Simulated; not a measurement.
# Zr2Ni: magnetic states, part 2 of 2

Aim, for Zr2Ni: make a base run at the listed cell, then find which magnetic order is lowest.

DFT PBE, scalar-relativistic, plane waves, PAW for the base; runs at other levels say so in their headings and inputs. Steps at another level of theory say so in their titles or inputs.

### Step 5. Magnetic start: antiferromagnetic in the cell, signs +-

File input.yaml:

```yaml
crystal:
  lattice:
    - [-3.2385, 3.2385, 2.6205]
    - [3.2385, -3.2385, 2.6205]
    - [3.2385, 3.2385, -2.6205]
  atoms:
    - { symbol: Zr, position: [0.1629, 0.6629, 0.8258] }
    - { symbol: Zr, position: [0.6629, 0.8371, 0.5] }
    - { symbol: Zr, position: [0.8371, 0.3371, 0.1742] }
    - { symbol: Zr, position: [0.3371, 0.1629, 0.5] }
    - { symbol: Ni, position: [0.75, 0.75, 0.0], spin: 2.0 }
    - { symbol: Ni, position: [0.25, 0.25, 0.0], spin: -2.0 }
basis:
  ecutwfc: 420
kpoints:
  mp_grid: { grid: [10, 10, 10] }
hamiltonian:
  xc: pbe
scf:
  occupations: { method: gaussian, width: 0.1 }
  lower_state_search: "off"
output:
  forces: true
  stress: true
  eigenvalues: true
  populations: true
magnetization:
  spin_polarized: true
```

Command:

```
dft run input.yaml --threads 1 --pin off --max-ram 2560MiB --backend cpu --events-out ev --progress --plain --runs-dir out
```

What it wrote, shortened:

```text
Warning: RAYON_NUM_THREADS=1 ignored (pool sized by the plan → 1); use --threads N
[...]
Pseudopotentials: kind: paw
Pseudopotential: Zr, paw, valence charge 12, recommended cutoff 420 eV (normal), Zr.paw
Pseudopotential: Ni, paw, valence charge 18, recommended cutoff 420 eV (normal), Ni.paw
Functional definition: PBE
[...]
Crystal: 6 atoms, lattice volume = 109.934 Å³
Basis set: ecut = 420 eV, 2145 PW (Γ), exchange–correlation on 72×72×72 points (8 copies of the dense FFT grid, shifted against one another)
Bands: 53, of which v1, the nominal top of the filled ones, is band 42 counted from 1 (41 counted from 0)
Symmetry: 8 space group operations
Space group: I422 (ITA 97), of the structure as read, at distance tolerance 4.8e-5 Å
Magnetic group: BNS 140.549 (UNI 1209), of the structure as read, at distance tolerance 4.8e-5 Å
k-points: 102 of 1000 (time reversal used)
[...]
Starting moments: Σ|m| = 4 μB on 2 of 6 sites
Starting magnetic order: antiferromagnet; an inversion exchanges its spin sublattices: spin-degenerate at every k-point
[...]
WARN: the starting moments were not kept: the SCF closed with an absolute magnetisation of 7.4e-6 μB, where they sum to 4 μB in size (2 sites). That is at most 0.1 of that sum. Measured as dr2_m measures the in/out step, that magnetisation stands 7.1e-12 eV from none, at or under the [...]
Free energy (F): -28416.820000 eV
[...]
E sigma→0 (E₀):  -28416.804281 eV
Entropy (-TS):   -0.031438 eV (-5.240 meV/atom)
Fermi energy:    15.355630 eV
[...]
--- Forces (eV/Å), atoms counted from 1 ---
  atom   1  Zr     0.02478713     0.02478713     0.00000000
  atom   2  Zr    -0.02478713     0.02478713     0.00000000
  atom   3  Zr    -0.02478713    -0.02478713     0.00000000
  atom   4  Zr     0.02478713    -0.02478713     0.00000000
  atom   5  Ni    -0.00000000     0.00000000    -0.00000000
  atom   6  Ni     0.00000000     0.00000000     0.00000000
[...]
--- Stress (GPa, compression-positive) ---
        1.031782       0.000000       0.000000
        0.000000       1.031782       0.000000
       -0.000000       0.000000       0.467621
  P = ⅓ Tr σ = 0.8437 GPa (8.437 kbar)
--- Band table (eV; the first three rows and the last of 204) ---
[...]
--- Löwdin populations: 6 sites ---
  site symbol       q [e]    m [muB]
     0     Zr     11.9921     0.0000
     1     Zr     11.9921     0.0000
     2     Zr     11.9921     0.0000
     3     Zr     11.9921     0.0000
     4     Ni     17.7025    -0.0000
     5     Ni     17.7025    -0.0000
  spilling = 0.007462 (of n_electrons = 84.000000)
```

Wall time 4.1 min (1 thread of Arm Neoverse V1, shared host); peak memory 0.96 GiB.

Result: -4736.1340 eV/atom at zero smearing, pressure 0.84 GPa, largest force 0.035 eV/Å and no gap on the mesh. The moments have vanished. The log warns that the starting moments were lost.

### Step 6. The magnetic starts in order of energy

All runs keep the base geometry. Signs run over the atoms with starting moments. Energies are extrapolated to zero smearing. Site moments are spin moments in atom-centred spheres that scale with the neighbour distance.

```csv
start,ends,energy above the lowest (meV/atom),site moments (μB),gap on the mesh (eV),pressure (GPa),CPU time
no spin,non-magnetic (imposed),0.00,none,metal,0.8,44 s
large parallel starting moments,non-magnetic,0.00,none over 0.05,metal,0.8,3.1 min
"antiferromagnetic in the cell, signs +-",non-magnetic,0.00,none over 0.05,metal,0.8,4.1 min
```

### Step 7. Magnetic start with r2SCAN: no spin polarisation

input.yaml, as its differences from that of step 5:

```diff
@@ -10,6 +10,6 @@
     - { symbol: Zr, position: [0.3371, 0.1629, 0.5] }
-    - { symbol: Ni, position: [0.75, 0.75, 0.0], spin: 2.0 }
-    - { symbol: Ni, position: [0.25, 0.25, 0.0], spin: -2.0 }
+    - { symbol: Ni, position: [0.75, 0.75, 0.0] }
+    - { symbol: Ni, position: [0.25, 0.25, 0.0] }
 basis:
-  ecutwfc: 420
+  ecutwfc: 500
 kpoints:
@@ -17,3 +17,3 @@
 hamiltonian:
-  xc: pbe
+  xc: r2scan
 scf:
@@ -25,4 +25 @@
   eigenvalues: true
-  populations: true
-magnetization:
-  spin_polarized: true
```

Command:

```
dft run input.yaml --threads 1 --pin off --max-ram 2560MiB --backend cpu --events-out ev --progress --plain --runs-dir out
```

What it wrote, shortened:

```text
Warning: RAYON_NUM_THREADS=1 ignored (pool sized by the plan → 1); use --threads N
[...]
[... 1 set-up line as earlier in the session ...]
Pseudopotential: Zr, paw, valence charge 12, recommended cutoff 500 eV (meta_gga), Zr.paw
Pseudopotential: Ni, paw, valence charge 18, recommended cutoff 500 eV (meta_gga), Ni.paw
Functional definition: r2SCAN
[...]
Crystal: 6 atoms, lattice volume = 109.934 Å³
Basis set: ecut = 500 eV, 2829 PW (Γ), exchange–correlation on 160×160×160 points (64 copies of the dense FFT grid, shifted against one another)
Bands: 51, of which v1, the nominal top of the filled ones, is band 42 counted from 1 (41 counted from 0)
[... 2 set-up lines as earlier in the session ...]
k-points: 102 of 1000
[...]
SCF iter   1: F=-28471.467844 eV  HF=-28472.437759 eV  |F-HF|=9.70e-1  |Δ(HF+E_count)|=         —  Δρ=3.74e-2  dr2=1.38e0  dr2_τ=1.16e-1  ethr=1.77e-3  ⟨swp⟩=4.9  Hψ=17462  notcnv=0
[...]
SCF iter  11: F=-28472.561425 eV  HF=-28472.561425 eV  |F-HF|=2.33e-10  |Δ(HF+E_count)|=   8.80e-9  Δρ=7.83e-7  dr2=7.30e-10  dr2_τ=2.83e-11  ethr=1.19e-10  ⟨swp⟩=3.0  Hψ=16264  notcnv=0
[...]
SCF converged after 11 iterations
Free energy (F): -28472.561425 eV
[...]
E sigma→0 (E₀):  -28472.547168 eV
Entropy (-TS):   -0.028515 eV (-4.752 meV/atom)
Fermi energy:    15.328506 eV
[...]
--- Forces (eV/Å), atoms counted from 1 ---
  atom   1  Zr     0.08276371     0.08276371     0.00000000
  atom   2  Zr    -0.08276371     0.08276371    -0.00000000
  atom   3  Zr    -0.08276371    -0.08276371     0.00000000
  atom   4  Zr     0.08276371    -0.08276371    -0.00000000
  atom   5  Ni    -0.00000000    -0.00000000     0.00000000
  atom   6  Ni    -0.00000000    -0.00000000     0.00000000
[...]
--- Stress (GPa, compression-positive) ---
       -0.263047       0.000000       0.000000
        0.000000      -0.263047      -0.000000
        0.000000       0.000000      -0.413354
  P = ⅓ Tr σ = -0.3131 GPa (-3.131 kbar)
--- Band table (eV; the first three rows and the last of 102) ---
[...]
```

Run time: 99 s. Hardware: 1 thread of Arm Neoverse V1, shared host; peak memory 0.96 GiB.

Result: -4745.4245 eV/atom at zero smearing, pressure -0.31 GPa, largest force 0.117 eV/Å and no gap on the mesh.

### Step 8. Start: large parallel starting moments, with r2SCAN

input.yaml, as its differences from that of step 7:

```diff
@@ -10,4 +10,4 @@
     - { symbol: Zr, position: [0.3371, 0.1629, 0.5] }
-    - { symbol: Ni, position: [0.75, 0.75, 0.0] }
-    - { symbol: Ni, position: [0.25, 0.25, 0.0] }
+    - { symbol: Ni, position: [0.75, 0.75, 0.0], spin: 3.5 }
+    - { symbol: Ni, position: [0.25, 0.25, 0.0], spin: 3.5 }
 basis:
@@ -25 +25,4 @@
   eigenvalues: true
+  populations: true
+magnetization:
+  spin_polarized: true
```

Command:

```
dft run input.yaml --threads 1 --pin off --max-ram 2560MiB --backend cpu --events-out ev --progress --plain --runs-dir out
```

What it wrote, shortened:

```text
Warning: RAYON_NUM_THREADS=1 ignored (pool sized by the plan → 1); use --threads N
[...]
[... 4 set-up lines as earlier in the session ...]
[...]
Crystal: 6 atoms, lattice volume = 109.934 Å³
Basis set: ecut = 500 eV, 2829 PW (Γ), exchange–correlation on 160×160×160 points (64 copies of the dense FFT grid, shifted against one another)
Bands: 55, of which v1, the nominal top of the filled ones, is band 42 counted from 1 (41 counted from 0)
[... 2 set-up lines as earlier in the session ...]
Magnetic group: BNS 140.541 (UNI 1201), of the structure as read, at distance tolerance 4.8e-5 Å
k-points: 102 of 1000
[...]
Starting moments: Σ|m| = 7 μB on 2 of 6 sites
[...]
WARN: the starting moments were not kept: the SCF closed with an absolute magnetisation of 1.5e-4 μB, where they sum to 7 μB in size (2 sites). That is at most 0.1 of that sum. Measured as dr2_m measures the in/out step, that magnetisation stands 3.5e-9 eV from none, at or under the [...]
Free energy (F): -28472.561425 eV
[...]
E sigma→0 (E₀):  -28472.547168 eV
Entropy (-TS):   -0.028515 eV (-4.752 meV/atom)
Fermi energy:    15.328506 eV
[...]
--- Forces (eV/Å), atoms counted from 1 ---
  atom   1  Zr     0.08275923     0.08275923     0.00000000
  atom   2  Zr    -0.08275923     0.08275923     0.00000000
  atom   3  Zr    -0.08275923    -0.08275923     0.00000000
  atom   4  Zr     0.08275923    -0.08275923     0.00000000
  atom   5  Ni     0.00000000    -0.00000000     0.00000000
  atom   6  Ni     0.00000000     0.00000000     0.00000000
[...]
--- Stress (GPa, compression-positive) ---
       -0.263041       0.000000      -0.000000
        0.000000      -0.263041       0.000000
       -0.000000       0.000000      -0.413431
  P = ⅓ Tr σ = -0.3132 GPa (-3.132 kbar)
--- Band table (eV; the first three rows and the last of 204) ---
[...]
--- Löwdin populations: 6 sites ---
  site symbol       q [e]    m [muB]
     0     Zr     11.9633    -0.0000
     1     Zr     11.9633    -0.0000
     2     Zr     11.9633    -0.0000
     3     Zr     11.9633    -0.0000
     4     Ni     17.7290     0.0000
     5     Ni     17.7290     0.0000
  spilling = 0.008203 (of n_electrons = 84.000000)
```

Run time: 8.7 min. Hardware: 1 thread of Arm Neoverse V1, shared host; peak memory 1.3 GiB.

This run gives -4745.4245 eV/atom at zero smearing, pressure -0.31 GPa, largest force 0.117 eV/Å and no gap on the mesh. The moments have vanished. The log warns that the starting moments were lost; that the state wasn't tested for a lower one.

### Step 9. The magnetic starts in order of energy with r2SCAN

All runs keep the base geometry. Energies are extrapolated to zero smearing. The moments by site are integrated in spheres around the atoms, sized by the neighbour distance.

```csv
start,ends,energy above the lowest (meV/atom),site moments (μB),gap on the mesh (eV),pressure (GPa),CPU time
no spin,non-magnetic (imposed),0.00,none,metal,-0.3,100 s
large parallel starting moments,non-magnetic,0.00,none over 0.05,metal,-0.3,8.7 min
```

### Step 10. Summary of results

What follows sums up all 2 parts.

```
                  quantity                                                          value
                  base run  pressure 0.8 GPa, largest force 0.04 eV/Å, no gap on the mesh
            magnetic state                      non-magnetic from all starts in the table
magnetic state with r2SCAN                      non-magnetic from all starts in the table
```

In words: All starts in the table end without moments: as far as tried, the cell is non-magnetic at this level. No start in the table with r2SCAN keeps a moment. A spin-polarised run here lost its starting moments, which speaks against magnetism, though one start doesn't rule it out.
